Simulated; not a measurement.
**HoTeI: a trial structure relaxed**

Where does this trial cell of HoTeI go when cell and atoms are let free?

Method: DFT PBE, scalar-relativistic, plane waves, PAW; 4f electrons in the core of a trivalent norm-conserving potential.

### 1 The system as given

It takes space group P-6m2 (No. 187, hexagonal). Conventional cell: a = 5.447 Å, b = 5.447 Å, c = 3.910 Å, α = 90.00°, β = 90.00°, γ = 120.00°. Ho (site symmetry -6m2) is surrounded by 6 Te at 3.70 Å and 6 I at 3.70 Å and 2 Ho at 3.91 Å. Te (site symmetry -6m2) is surrounded by 3 I at 3.14 Å and 6 Ho at 3.70 Å. Around I (site symmetry -6m2) lie 3 Te at 3.14 Å and 6 Ho at 3.70 Å.

As a file:

```cif
data_structure
_symmetry_space_group_name_H-M 'P 1'
_symmetry_Int_Tables_number 1
_cell_length_a 5.4472
_cell_length_b 5.4472
_cell_length_c 3.9100
_cell_angle_alpha 90.000
_cell_angle_beta 90.000
_cell_angle_gamma 120.000
_cell_volume 100.47
loop_
_atom_site_label
_atom_site_type_symbol
_atom_site_fract_x
_atom_site_fract_y
_atom_site_fract_z
_atom_site_occupancy
Ho1 Ho 0.00000 0.00000 0.50000 1
Te1 Te 0.66667 0.33333 0.00000 1
I1 I 0.33333 0.66667 0.00000 1
```

The cell is invented: species swapped into a database cell of HoAgSn (P-6m2, No. 187), with Te on the Ag sites and I on the Sn sites. Lengths come from tabulated atomic sizes and are only a guess.

### 2 The guess as it stands, on a coarse mesh

input.yaml reads:

```yaml
crystal:
  lattice:
    - [5.44720387, 0.0, 0.0]
    - [-2.72360193, 4.71741693, 0.0]
    - [0.0, 0.0, 3.90999672]
  atoms:
    - { symbol: Ho, position: [0.0, 0.0, 0.5] }
    - { symbol: Te, position: [0.66666667, 0.33333333, 0.0] }
    - { symbol: I, position: [0.33333333, 0.66666667, 0.0] }
basis:
  ecutwfc: 690
kpoints:
  mp_grid: { grid: [6, 6, 4] }
hamiltonian:
  xc: pbe
  pseudopotentials:
    kind: paw
    paw: { Ho: "pseudopotentials/pbe/nc/lanthanide_3plus/Ho.nc.paw" }
scf:
  occupations: { method: gaussian, width: 0.1 }
  lower_state_search: "off"
output:
  forces: true
  stress: true
  eigenvalues: true
```

Started as:

```bash
dft run input.yaml --threads 1 --pin off --max-ram 2560MiB --backend cpu --events-out ev --progress --plain --runs-dir out
```

The log of the run, shortened:

```text
Warning: RAYON_NUM_THREADS=1 ignored (pool sized by the plan → 1); use --threads N
Ho: read from a norm-conserving record beside PAW files; such a site has no one-centre terms, and under a hybrid no exact exchange with its core (scaled_semilocal), whatever hamiltonian.pseudopotentials.frozen_core_exchange says
[...]
Pseudopotentials: kind: paw
Pseudopotential: Ho, nc, valence charge 11, recommended cutoff 680.284656 eV (normal), <dir>
Pseudopotential: Te, paw, valence charge 16, recommended cutoff 420 eV (normal), Te.paw
Pseudopotential: I, paw, valence charge 17, recommended cutoff 420 eV (normal), I.paw
Functional definition: PBE
[...]
Crystal: 3 atoms, lattice volume = 100.474 Å³
[...]
SCF iter  10: F=-15694.742487 eV  HF=-15694.742487 eV  |F-HF|=4.05e-9  |Δ(HF+E_count)|=   9.82e-8  Δρ=3.82e-6  dr2=2.37e-8  ethr=2.27e-10  ⟨swp⟩=10.4  Hψ=3228  notcnv=0
[...]
SCF converged after 10 iterations
Free energy (F): -15694.742487 eV
[...]
E sigma→0 (E₀):  -15694.731065 eV
Entropy (-TS):   -0.022844 eV (-7.615 meV/atom)
Fermi energy:    9.863850 eV
[...]
--- Forces (eV/Å), atoms counted from 1 ---
  atom   1  Ho     0.00000000     0.00000000     0.00000000
  atom   2  Te     0.00000000     0.00000000     0.00000000
  atom   3  I     -0.00000000    -0.00000000     0.00000000
[...]
--- Stress (GPa, compression-positive) ---
        0.652781      -0.000000       0.000000
       -0.000000       0.652781       0.000000
        0.000000       0.000000      -6.827283
  P = ⅓ Tr σ = -1.8406 GPa (-18.406 kbar)
--- Band table (eV; the first three rows and the last of 21) ---
[... band rows left out ...]
[...]
```

It took 14 s on 1 thread of Intel Xeon at 2.70GHz, shared host; peak memory 0.44 GiB.

Read-out: pressure -1.8 GPa, largest force 0.00 eV/Å, gap on this mesh none (metal). The coarse relaxation is skipped.

(Part 1 of 3 ends here.)
